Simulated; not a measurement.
**The first electron to leave Bi**

Bi stands in [Hg] 6p(1/2: 2, 3/2: 1). From which sub-shell is an electron easiest to take? Each removal is a run of its own. The parent's configuration is the lowest that an earlier search found at this level.

Program: a radial shooting solver on a logarithmic mesh, Libxc functionals. Level of theory: Dirac Kohn-Sham, PBE, spin-unpolarised, spherical densities, finite nucleus. These are calculated values, not measurements, unless marked.

### 1 What is computed

* element: bismuth (Z = 83)
* charge: 0
* electrons: 83
* configuration: [Hg] 6p(1/2: 2, 3/2: 1)
* nuclear rms radius: 5.5211 fm

A shell typed twice in an input gives the lower j, then the higher j.

### 2 The parent, Bi

Input:

```text
Z 83
configuration [Hg] 6p2 6p1
relativity Dirac
functional pbe,pbe
spin unpolarised
j_filling energy
nucleus finite rms 5.5211 fm
c 137.035999084
```

### 3 Remove 6p3/2: [Hg] 6p(1/2: 2, 3/2: 0)

Settings, as their differences from step 2:

```diff
@@ -1,3 +1,3 @@
 Z 83
-configuration [Hg] 6p2 6p1
+configuration [Hg] 6p2 6p0
 relativity Dirac
```

### 4 Remove 6p1/2: [Hg] 6p(1/2: 1, 3/2: 1)

Settings, as their differences from step 3:

```diff
@@ -1,3 +1,3 @@
 Z 83
-configuration [Hg] 6p2 6p0
+configuration [Hg] 6p1 6p1
 relativity Dirac
```

### 5 Remove 6s1/2: [Xe] 4f14 5d10 6s1 6p(1/2: 2, 3/2: 1)

Settings, as their differences from step 4:

```diff
@@ -1,3 +1,3 @@
 Z 83
-configuration [Hg] 6p1 6p1
+configuration [Xe] 4f14 5d10 6s1 6p2 6p1
 relativity Dirac
```

### 6 Remove 5d5/2: [Xe] 4f14 5d(3/2: 4, 5/2: 5) 6s2 6p(1/2: 2, 3/2: 1)

Settings, as their differences from step 5:

```diff
@@ -1,3 +1,3 @@
 Z 83
-configuration [Xe] 4f14 5d10 6s1 6p2 6p1
+configuration [Xe] 4f14 5d4 5d5 6s2 6p2 6p1
 relativity Dirac
```

Q: Predict the outcome of this session. Wanted: for each run, case; final configuration; Δ-SCF; −ε of the level emptied.

The runs gave:

```tsv
case	final configuration	Δ-SCF (eV)	−ε of the level emptied (eV)
remove 6p3/2	[Hg] 6p(1/2: 2, 3/2: 0)	6.922	3.710
remove 6p1/2	[Hg] 6p(1/2: 1, 3/2: 1)	9.181	5.560
remove 6s1/2	[Xe] 4f14 5d10 6s1 6p(1/2: 2, 3/2: 1)	18.114	13.840
remove 5d5/2	[Xe] 4f14 5d(3/2: 4, 5/2: 5) 6s2 6p(1/2: 2, 3/2: 1)	31.196	25.000
```

What this shows: Removal from 6p3/2 costs least (6.922 eV), ahead of 6p1/2 (9.181 eV). 6p3/2 is also the highest occupied level of the parent. NIST lists 7.286 eV (measured), between the same two configurations. Spin polarisation and multiplet splitting are left out, so open shells lie too high by an amount that depends on their filling.

**Sources of the measured values.**

From NIST: ionisation energy of Bi 7.28552 eV.

Run times: 5 timed runs behind this needed 0.16 to 3.5 s of wall time each (median 0.16 s), on one thread (processor not recorded).
